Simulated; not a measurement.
# SiO2: interstitial Li, part 2 of 4

What does interstitial Li do to the electrons of SiO2? The defect is relaxed in a supercell and its densities are compared with the perfect crystal's.

DFT PBE, scalar-relativistic, plane waves, PAW. Earlier steps stand in the parts before.

## Step 4: The neutral defect

input.yaml

```yaml
crystal:
  lattice:
    - [-4.9329, 4.9329, 6.4645]
    - [4.9329, -4.9329, 6.4645]
    - [4.9329, 4.9329, -6.4645]
  atoms:
    - { symbol: Si, position: [0.6608169323, 0.1607969651, 0.3219196443] }
    - { symbol: Si, position: [0.1600676591, 0.6600367926, 0.3204304341] }
    - { symbol: Si, position: [0.154794119, 0.154188501, 0.8176020803] }
    - { symbol: Si, position: [0.6625623048, 0.6630450253, 0.8175684286] }
    - { symbol: Si, position: [0.7861082732, 0.4701125753, 0.0009732452], spin: 0.2 }
    - { symbol: Si, position: [0.2841897305, 0.9676494587, 0.0068780628] }
    - { symbol: Si, position: [0.2874573661, 0.4686592424, 0.5051747392] }
    - { symbol: Si, position: [0.7797175738, 0.9601000474, 0.5010765174] }
    - { symbol: Si, position: [0.094772827, 0.0947338662, 0.1898311139] }
    - { symbol: Si, position: [0.5874291175, 0.5874171559, 0.1751001762] }
    - { symbol: Si, position: [0.5922993673, 0.0931868225, 0.6859967417] }
    - { symbol: Si, position: [0.0934500267, 0.5924425248, 0.6860263867] }
    - { symbol: Si, position: [0.7223988364, 0.0388396152, 0.0068546993] }
    - { symbol: Si, position: [0.2146160984, 0.530534561, 0.0010021984], spin: 0.2 }
    - { symbol: Si, position: [0.2174445768, 0.0361487858, 0.5051682015] }
    - { symbol: Si, position: [0.7211173506, 0.5406661846, 0.5010618077] }
    - { symbol: O, position: [0.0822790134, 0.0386737583, 0.3227149153] }
    - { symbol: O, position: [0.5810730758, 0.5255627813, 0.3074798717] }
    - { symbol: O, position: [0.5883665161, 0.0489793854, 0.830221601] }
    - { symbol: O, position: [0.0702146405, 0.5252802705, 0.8104384464], spin: 0.2 }
    - { symbol: O, position: [0.6803507463, 0.3534640992, 0.4742192705] }
    - { symbol: O, position: [0.1619286296, 0.8450514273, 0.4565251294] }
    - { symbol: O, position: [0.1449464915, 0.3374708645, 0.9456648456], spin: 0.2 }
    - { symbol: O, position: [0.6644871895, 0.8471640267, 0.9562822174] }
    - { symbol: O, position: [0.4703902617, 0.0232644203, 0.1942049752] }
    - { symbol: O, position: [0.968352538, 0.5169272201, 0.1861243078] }
    - { symbol: O, position: [0.9658054974, 0.0063071757, 0.6816052876] }
    - { symbol: O, position: [0.4735168545, 0.5193212468, 0.6883865327] }
    - { symbol: O, position: [0.6366259115, 0.4547919317, 0.0368344893] }
    - { symbol: O, position: [0.1414199601, 0.9564267986, 0.0538472536] }
    - { symbol: O, position: [0.1452360894, 0.4577282778, 0.554218158] }
    - { symbol: O, position: [0.6374566825, 0.9513863057, 0.550424119] }
    - { symbol: O, position: [0.793607218, 0.1204743472, 0.4742553128] }
    - { symbol: O, position: [0.2942947026, 0.6111138415, 0.4565265649] }
    - { symbol: O, position: [0.2915424892, 0.1087388465, 0.9562907439] }
    - { symbol: O, position: [0.8004845884, 0.6077900907, 0.9455794471], spin: 0.2 }
    - { symbol: O, position: [0.723496119, 0.1705550019, 0.1941561861] }
    - { symbol: O, position: [0.217485991, 0.6688502846, 0.1861353762] }
    - { symbol: O, position: [0.2146548575, 0.1687245711, 0.6884157332] }
    - { symbol: O, position: [0.7155364935, 0.6749759025, 0.6815790272] }
    - { symbol: O, position: [0.9121422223, 0.097053954, 0.0538445694] }
    - { symbol: O, position: [0.3999607675, 0.5818011356, 0.0368828549] }
    - { symbol: O, position: [0.408697843, 0.0960704281, 0.5541649832] }
    - { symbol: O, position: [0.9127396577, 0.5986903772, 0.5504333922] }
    - { symbol: O, position: [0.2401497389, 0.2836756561, 0.3227126192] }
    - { symbol: O, position: [0.7261941984, 0.7816380054, 0.3074833488] }
    - { symbol: O, position: [0.7399353384, 0.2847745039, 0.81044559], spin: 0.2 }
    - { symbol: O, position: [0.2416120168, 0.7808715389, 0.8302715016] }
    - { symbol: Li, position: [0.8521907053, 0.3521605023, 0.704723484], spin: 0.2 }
magnetization:
  spin_polarized: true
basis:
  ecutwfc: 420
  fft_grid_basis: typed
kpoints:
  mp_grid: { grid: [2, 2, 2] }
hamiltonian:
  xc: pbe
  pseudopotentials: { kind: paw }
scf:
  occupations: { method: gaussian, width: 0.05 }
output:
  forces: true
  stress: false
  eigenvalues: true
  bader: true
  write_density: true
  volumetric_format: npy
  populations: true
```

Started as:

```console
> dft run input.yaml --threads 4 --pin off --max-ram 10240MiB --backend cpu --events-out ev --progress --plain --runs-dir out
```

What it wrote:

```text
Warning: RAYON_NUM_THREADS=4 ignored (pool sized by the plan → 4); use --threads N
Engine: dft, aarch64-unknown-linux-gnu
Pseudopotentials: kind: paw
Pseudopotential: Si, paw, valence charge 4, recommended cutoff 420 eV (normal), Si.paw
Pseudopotential: O, paw, valence charge 6, recommended cutoff 420 eV (normal), O.paw
Pseudopotential: Li, paw, valence charge 3, recommended cutoff 420 eV (normal), Li.paw
Functional definition: PBE
  parameter kappa = 0.804
  parameter beta = 0.06672455060314922
  exchange = pbe_x(kappa = kappa, mu = beta*pi^2/3)
  correlation = pbe_c(beta = beta)
Crystal: 49 atoms, lattice volume = 629.216 Å³
Basis set: ecut = 420 eV, 12345 PW (Γ), exchange–correlation on 128×128×128 points (8 copies of the dense FFT grid, shifted against one another)
Bands: 180, of which v1, the nominal top of the filled ones, is band 130 counted from 1 (129 counted from 0)
Symmetry: 1 space group operations
Space group: P1 (ITA 1), of the structure as read, at distance tolerance 8.6e-5 Å
Magnetic group: BNS 1.1 (UNI 1), of the structure as read, at distance tolerance 8.6e-5 Å
k-points: 8
Non-local potential: Si, projectors of the file, l = 0: 2, l = 1: 2, l = 2: 2
Non-local potential: O, projectors of the file, l = 0: 2, l = 1: 2, l = 2: 1
Non-local potential: Li, projectors of the file, l = 0: 3, l = 1: 2, l = 2: 1
PAW form: soft (Blöchl's): semilocal exchange-correlation on the pseudo side does not see the compensation charge
PAW one-centre angular grid: Si, 110 points (default); XC on 64 Gauss nodes
PAW one-centre angular grid: O, 110 points (default); XC on 64 Gauss nodes
PAW one-centre angular grid: Li, 110 points (default); XC on 64 Gauss nodes
Initial density: superposition of atomic densities (chi_scale 0.1, normalization cell, long waves kept (reshape's long-wave potential 0.16 eV rms))
Starting moments: Σ|m| = 1.4 μB on 7 of 49 sites
Initial wavefunctions: pseudopotential atomic-orbital guess
Functional: x = pbe(κ = 0.804, μ = 0.2195149727645171), c = pbe(β = 0.06672455060314922)
SCF iter   1: F=—  HF=-28613.283107 eV  |F-HF|=—  |Δ(HF+E_count)|=         —  Δρ=6.37e-2 (↑6.08e-2 ↓6.37e-2)  dr2=8.94e1  dr2_m=2.07e-1  M=0.220 μB ∫|m|=0.271 μB  β_m=0.30  ethr=3.10e-3  ⟨swp⟩=6.1  Hψ=12753  notcnv=0  defer=126
preconditioner: auto → Kerker (q_TF=auto, 2.353 Å⁻¹)  [metal: Δε(μ)=0.027 eV  Ē_g=14.045 eV  σ=0.050 eV  W_gap=0.30  n_scr=152 (ndim 8)  ℏωp=20.6 eV  f_vac=0.031  D(μ)=6.17/eV (n_scr^D=26)]
spin=Collinear: Kerker preconditioning applied to the charge; magnetization (m = ρ↑ − ρ↓) channel mixes plain (no charge-response kernel on spin).
SCF iter   2: F=—  HF=-28594.440485 eV  |F-HF|=—  |Δ(HF+E_count)|=    1.88e1  Δρ=3.44e-2 (↑3.24e-2 ↓3.44e-2)  dr2=2.78e1  dr2_m=1.06e-1  M=0.192 μB ∫|m|=0.233 μB  β_m=0.30  ethr=3.10e-3  ⟨swp⟩=2.6  Hψ=5406  notcnv=0  defer=693
SCF iter   3: F=—  HF=-28587.876942 eV  |F-HF|=—  |Δ(HF+E_count)|=    6.56e0  Δρ=1.67e-2 (↑1.66e-2 ↓1.67e-2)  dr2=3.83e0  dr2_m=5.56e-2  M=0.161 μB ∫|m|=0.198 μB  β_m=0.30  ethr=3.10e-3  ⟨swp⟩=3.1  Hψ=4920  notcnv=0  defer=697
[... 5 lines left out ...]
spin-set hold released at iteration 7 (site moments contracting): the magnetisation degrees of freedom join the quasi-Newton model from the next iteration; the mixer history was flushed
[... 2 lines left out ...]
spin=Collinear: Resta preconditioning applied to the charge; magnetization (m = ρ↑ − ρ↓) channel mixes plain (no charge-response kernel on spin).
[... 4 lines left out ...]
SCF iter  13: F=—  HF=-28587.701835 eV  |F-HF|=—  |Δ(HF+E_count)|=   3.44e-6  Δρ=1.33e-5 (↑1.24e-5 ↓1.33e-5)  dr2=2.96e-6  dr2_m=3.31e-9  M=-0.000 μB ∫|m|=0.000 μB  β_m=0.74  ethr=2.05e-9  ⟨swp⟩=2.0  Hψ=4235  notcnv=0  defer=697
SCF iter  14: F=—  HF=-28587.701835 eV  |F-HF|=—  |Δ(HF+E_count)|=   3.98e-7  Δρ=2.14e-6 (↑2.14e-6 ↓1.98e-6)  dr2=1.09e-7  dr2_m=5.96e-10  M=-0.000 μB ∫|m|=0.000 μB  β_m=0.87  ethr=1.14e-9  ⟨swp⟩=2.0  Hψ=4161  notcnv=0  defer=697
SCF iter  15: F=-28587.701835 eV  HF=-28587.701835 eV  |F-HF|=1.08e-9  |Δ(HF+E_count)|=   1.43e-7  Δρ=7.02e-7 (↑6.88e-7 ↓7.02e-7)  dr2=1.01e-8  dr2_m=2.08e-11  M=-0.000 μB ∫|m|=0.000 μB  ethr=3.86e-11  ⟨swp⟩=15.8  Hψ=16689  notcnv=0
SCF 1 converged in 15 iterations: F = -28587.701835 eV  dr2 = 1.01e-8
WARN: the starting moments were not kept: the SCF closed with an absolute magnetisation of 2.2e-5 μB, where they sum to 1.4 μB in size (7 sites). That is at most 0.1 of that sum. Measured as dr2_m measures the in/out step, that magnetisation stands 6.3e-12 eV from none, at or under the dr2_threshold of 1.0e-7 eV: it is no larger than a step whose dr2_m would equal this threshold. The system may hold no moment; this SCF shows only that its start led to no more than that. To try another start: raise the starting moments (crystal.atoms[].spin, magnetization.per_species, magnetization.initial_magnetization, or on a non-collinear deck that types none of these the spinor_matrix: blocks that start its atoms; where the total moment is fixed, keep their sum and leave initial_magnetization as it is; typed ones take the place of any that the run laid by itself, positive ones on a crystal's lanthanoids without a Hubbard term where scf.initial_density.shell_occupations: [] is typed) or, if the notice of its spin-set hold's release reads "site moments contracting" or "site moments show no strong build", lengthen the hold (scf.mixing.spin_hold: { on: { confirm: 4 } }). Each may lead to a state that holds a moment. A second SCF, from the converged charge density, with the starting moments and any scf.initial_density.shell_occupations laid on it anew, would have followed, and was not run: the deck does not ask for one (magnetization.retry_lost_moments is false, the default). To let it run, set magnetization.retry_lost_moments: true and run the deck again, where that key's refused combinations let it; where memory then withholds it, that run's warning says so.
SCF converged after 15 iterations
Magnetization: -0.0000 μB (129.5000 up, 129.5000 down)
Absolute magnetization: 0.0000 μB (∫|ρ↑−ρ↓|, with the PAW one-centre terms)
Spin contamination: 0.0000 ħ² per cell (⟨S²⟩ above its minimum at these occupations)
Per-site moments (μB) at R_I (Å): [(-5.4485291948600805e-8, 0.6658585697175977), (-8.455621480249691e-8, 0.6704501628109276), (-9.310463635081434e-8, 0.6707673161696616), (-9.436531524254284e-8, 0.670767555701297), (-1.2961803540759901e-7, 0.6678519985542222), (-8.214439594515104e-9, 0.6698818445274121), (-3.238439102377841e-8, 0.6709217005657421), (-1.2224292912661157e-7, 0.6708967100297379), (8.516854270308728e-9, 0.6710968157133411), (-1.6341717645709706e-7, 0.6733925895722492), (-1.1354180978478961e-7, 0.6699355564293162), (-1.134002972170511e-7, 0.6699285859052382), (-7.857633667832796e-9, 0.6698777794432522), (-1.2839372693801825e-7, 0.667863321264044), (-3.223777602951696e-8, 0.6709217454298064), (-1.214378721344406e-7, 0.6708903737285886), (-1.0266121505782521e-7, 0.6710503054338803), (-3.2376566295835654e-8, 0.6708903737285886), (-1.2715298811932406e-7, 0.6699355564293162), (2.397244280181705e-7, 0.6872187357145536), (-6.567726259129399e-8, 0.6825085244889588), (-9.480751980710143e-8, 0.6704501628109276), (2.5146373811826127e-7, 0.676241416817516), (-1.3648819026811663e-7, 0.6709345387980186), (-1.1297178369740276e-7, 0.6658585697175977), (-6.482859429659894e-8, 0.6704268901972947), (-7.408353243093982e-8, 0.6715424387419976), (-9.932751977992176e-8, 0.670767555701297), (-7.70675432565034e-8, 0.6678519985542222), (-1.181412226827746e-7, 0.6698818445274121), (-9.995569546264714e-8, 0.6699934520696901), (-5.922759187274249e-8, 0.6726277502757625), (-6.763654539193563e-8, 0.6825114590135409), (-9.340825019200813e-8, 0.6704502688082467), (-1.3947018500280225e-7, 0.6709303559031888), (2.5096359785171655e-7, 0.6762520931066722), (-1.1268606358042706e-7, 0.6658600679671606), (-6.417010852443615e-8, 0.6704316134326976), (-1.0012890737996026e-7, 0.6707673161696616), (-7.232219451588792e-8, 0.6715456994844411), (-1.1904084328732943e-7, 0.6698777794432522), (-8.291408160763936e-8, 0.667863321264044), (-1.029138128503214e-7, 0.6699999716989534), (-5.890006887726098e-8, 0.6726380190326137), (-1.0285441255105556e-7, 0.6710540857458387), (-3.054014315789336e-8, 0.6708967100297379), (2.3893937320642404e-7, 0.6872094929421079), (-1.2519629650146936e-7, 0.6699285859052382), (-1.1540092464822656e-7, 0.829625099601977)]
Free energy (F): -28587.701835 eV
Harris-Foulkes:  -28587.701835 eV  (|F-HF|=1.08e-9)
Internal energy: -28587.690759 eV  (E = F + TS)
E sigma→0 (E₀):  -28587.696297 eV
Entropy (-TS):   -0.011076 eV (-0.226 meV/atom)
Fermi energy:    8.840402 eV
--- Per-component energies (eV) ---
  E_band       = -1229.069067
  E_kinetic    = 6452.659502
  E_local      = -16183.520786  (includes V_loc(G=0)·N_el)
  E_nonlocal   = 1886.141361
  E_hartree    = 5828.602418
  E_xc         = -3281.109628
  E_vxc        = -3810.218863  (∫ρ·V_xc dr)
  E_paw        = -13314.596869  (= ΣΔE_a)
  E_vpaw       = -1231.415000  (= ΣTr[D̂ρ^β])
  E_aug_tail   = 0.082255  (compensation charges beyond the density's cutoff)
  E_ewald      = -9975.949012
  E_smearing   = -0.011076  (= −TS)
  E_closure    = -0.000000  (closes the sum)
  Σ components = -28587.701835   (vs F -28587.701835, Δ=0.00e0)
--- Forces (eV/Å), atoms counted from 1 ---
  atom   1  Si     0.00025519    -0.00040833     0.00052773
  atom   2  Si    -0.00088657    -0.00067956    -0.00004729
  atom   3  Si    -0.00230456    -0.00202546    -0.00018497
  atom   4  Si    -0.00214556    -0.00274185     0.00021932
  atom   5  Si    -0.00175118    -0.00166986    -0.00086341
  atom   6  Si    -0.00275430    -0.00235091     0.00201976
  atom   7  Si     0.00353012     0.00036736    -0.00103379
  atom   8  Si    -0.00533609     0.00415103    -0.00575580
  atom   9  Si     0.00284621     0.00308132     0.00005368
  atom  10  Si    -0.00073351    -0.00078825    -0.00032119
  atom  11  Si    -0.00249165    -0.00088912     0.01273936
  atom  12  Si    -0.00068497    -0.00330224    -0.01426554
  atom  13  Si    -0.00259755    -0.00312123    -0.00228101
  atom  14  Si    -0.00191274    -0.00252040     0.00050551
  atom  15  Si     0.00013383     0.00411677     0.00099770
  atom  16  Si     0.00363126    -0.00472785     0.00459430
  atom  17  O      0.00034179    -0.00339991     0.00227744
  atom  18  O     -0.00066275     0.00198989    -0.00032444
  atom  19  O      0.00100230     0.00141531    -0.00196580
  atom  20  O      0.00383352     0.00113538    -0.00887981
  atom  21  O      0.00235658    -0.01261410     0.00277541
  atom  22  O     -0.00095967     0.00200977    -0.00106513
  atom  23  O      0.00042505    -0.00023064    -0.00154449
  atom  24  O      0.00471521    -0.00112523     0.00228964
  atom  25  O     -0.00091350    -0.00148576     0.00017255
  atom  26  O     -0.00233374    -0.00093814    -0.00025243
  atom  27  O      0.00213626     0.00240140    -0.00076313
  atom  28  O     -0.00001732    -0.00237300    -0.00031307
  atom  29  O      0.00583770    -0.00034005    -0.00304706
  atom  30  O     -0.00192898    -0.00068470    -0.00132659
  atom  31  O     -0.00436613     0.00036460     0.00636690
  atom  32  O      0.00489937    -0.00157097    -0.00316050
  atom  33  O     -0.01297883     0.00321380    -0.00301515
  atom  34  O      0.00183447    -0.00082439     0.00096345
  atom  35  O     -0.00149692     0.00447303    -0.00200826
  atom  36  O     -0.00000701    -0.00012406     0.00130322
  atom  37  O     -0.00109908    -0.00070810    -0.00039776
  atom  38  O     -0.00109860    -0.00222138     0.00024044
  atom  39  O     -0.00224760     0.00015167     0.00035530
  atom  40  O      0.00278505     0.00230577     0.00083765
  atom  41  O     -0.00062667    -0.00179139     0.00165858
  atom  42  O     -0.00020476     0.00582699     0.00293389
  atom  43  O      0.00046244    -0.00388747    -0.00596663
  atom  44  O     -0.00140546     0.00490599     0.00313228
  atom  45  O     -0.00310070     0.00019576    -0.00191861
  atom  46  O      0.00185911    -0.00086791     0.00030850
  atom  47  O      0.00004505     0.00351256     0.00952133
  atom  48  O      0.00177765     0.00116712     0.00241765
  atom  49  Li     0.01432618     0.01361423     0.00149157
  max |Σ_I F_I| component: 1.25e-5 eV/Å
--- Band table (eV; the first three rows and the last of 16) ---
[... 4 lines left out ...]
--- Löwdin populations: 49 sites ---
  site symbol       q [e]    m [muB]
     0     Si      2.2587    -0.0000
     1     Si      2.2382    -0.0000
     2     Si      2.2496    -0.0000
     3     Si      2.2496    -0.0000
     4     Si      2.2693    -0.0000
     5     Si      2.2321    -0.0000
     6     Si      2.2326    -0.0000
     7     Si      2.2638    -0.0000
     8     Si      2.2307    -0.0000
     9     Si      2.2526    -0.0000
    10     Si      2.2483    -0.0000
    11     Si      2.2483    -0.0000
    12     Si      2.2321    -0.0000
    13     Si      2.2693    -0.0000
    14     Si      2.2326    -0.0000
    15     Si      2.2638    -0.0000
    16      O      6.7835    -0.0000
    17      O      6.7767    -0.0000
    18      O      6.7784    -0.0000
    19      O      6.8254     0.0000
    20      O      6.8204    -0.0000
    21      O      6.7832    -0.0000
    22      O      6.7886     0.0000
    23      O      6.7804    -0.0000
    24      O      6.7774    -0.0000
    25      O      6.7782    -0.0000
    26      O      6.7783    -0.0000
    27      O      6.7824    -0.0000
    28      O      6.7735    -0.0000
    29      O      6.7824    -0.0000
    30      O      6.7811    -0.0000
    31      O      6.7758    -0.0000
    32      O      6.8204    -0.0000
    33      O      6.7832    -0.0000
    34      O      6.7804    -0.0000
    35      O      6.7886     0.0000
    36      O      6.7774    -0.0000
    37      O      6.7782    -0.0000
    38      O      6.7824    -0.0000
    39      O      6.7783    -0.0000
    40      O      6.7824    -0.0000
    41      O      6.7735    -0.0000
    42      O      6.7811    -0.0000
    43      O      6.7758    -0.0000
    44      O      6.7835    -0.0000
    45      O      6.7767    -0.0000
    46      O      6.8255     0.0000
    47      O      6.7784    -0.0000
    48     Li      2.3337    -0.0000
  spilling = 0.013758 (of n_electrons = 259.000000)
--- Bader charges: 49 sites ---
  site symbol  charge [e]  shift [e]    m [muB]
     0     Si      3.2654     0.0098     0.0000
     1     Si      3.2796     0.0108     0.0000
     2     Si      3.2741     0.0106     0.0000
     3     Si      3.2741     0.0106     0.0000
     4     Si      3.2599     0.0102     0.0000
     5     Si      3.2837     0.0108     0.0000
     6     Si      3.2835     0.0109     0.0000
     7     Si      3.2631     0.0105     0.0000
     8     Si      3.2848     0.0109     0.0000
     9     Si      3.2675     0.0108     0.0000
    10     Si      3.2689     0.0105     0.0000
    11     Si      3.2689     0.0105     0.0000
    12     Si      3.2836     0.0108     0.0000
    13     Si      3.2599     0.0102     0.0000
    14     Si      3.2835     0.0109     0.0000
    15     Si      3.2631     0.0105     0.0000
    16      O     -1.6543     0.0055     0.0000
    17      O     -1.6711     0.0055     0.0000
    18      O     -1.6557     0.0054     0.0000
    19      O     -1.6877     0.0044     0.0000
    20      O     -1.6843     0.0046     0.0000
    21      O     -1.6571     0.0054     0.0000
    22      O     -1.6756     0.0052     0.0000
    23      O     -1.6586     0.0054     0.0000
    24      O     -1.6607     0.0051     0.0000
    25      O     -1.6642     0.0055     0.0000
    26      O     -1.6641     0.0055     0.0000
    27      O     -1.6570     0.0054     0.0000
    28      O     -1.6643     0.0051     0.0000
    29      O     -1.6549     0.0055     0.0000
    30      O     -1.6562     0.0055     0.0000
    31      O     -1.6646     0.0055     0.0000
    32      O     -1.6843     0.0046     0.0000
    33      O     -1.6571     0.0054     0.0000
    34      O     -1.6586     0.0054     0.0000
    35      O     -1.6756     0.0052     0.0000
    36      O     -1.6607     0.0051     0.0000
    37      O     -1.6641     0.0055     0.0000
    38      O     -1.6570     0.0054     0.0000
    39      O     -1.6641     0.0054     0.0000
    40      O     -1.6549     0.0055     0.0000
    41      O     -1.6643     0.0051     0.0000
    42      O     -1.6562     0.0055     0.0000
    43      O     -1.6646     0.0055     0.0000
    44      O     -1.6543     0.0054     0.0000
    45      O     -1.6711     0.0055     0.0000
    46      O     -1.6877     0.0044     0.0000
    47      O     -1.6557     0.0054     0.0000
    48     Li      0.8972     0.0007     0.0000
  estimated error of the sums over rays = 5.6e-4 e
```

It took 5.3 min on 4 threads of Arm Neoverse N1, shared host; peak memory 3.1 GiB.

Density of the defect cell less that of the perfect one in a lattice plane of the grid's cell (edges 9.51 and 9.51 Å, at 0.818 of the third edge), which holds Si and O.

Ten even steps from '0' (-1.38 e/Å³) to '9' (1.39 e/Å³):
```
554444444444444444444444
444444444444444444444444
444443344444444444555444
444432244444444445555544
444456765544444445555444
444556655444444444444444
444445555444555544444444
543344444445555555555555
672034444444555445555555
696344455444554445555555
565544555444444445555555
555544444444554445555555
555444444444554445765555
555444555444554432795555
555445555444444420365555
555555555444454444445545
444445544444555554444444
444444444445567655444444
555544444445565444444445
555544444444431244444445
```
Columns run along the first of these edges and rows up along the second, over one cell in 24 and 20 even steps from the bottom left corner. Atoms in the plane (fractional): Si at (0.15, 0.15), Si at (0.66, 0.66), O at (0.59, 0.05), O at (0.07, 0.53), O at (0.74, 0.28), O at (0.24, 0.78).

(Continued in part 3 of 4.)
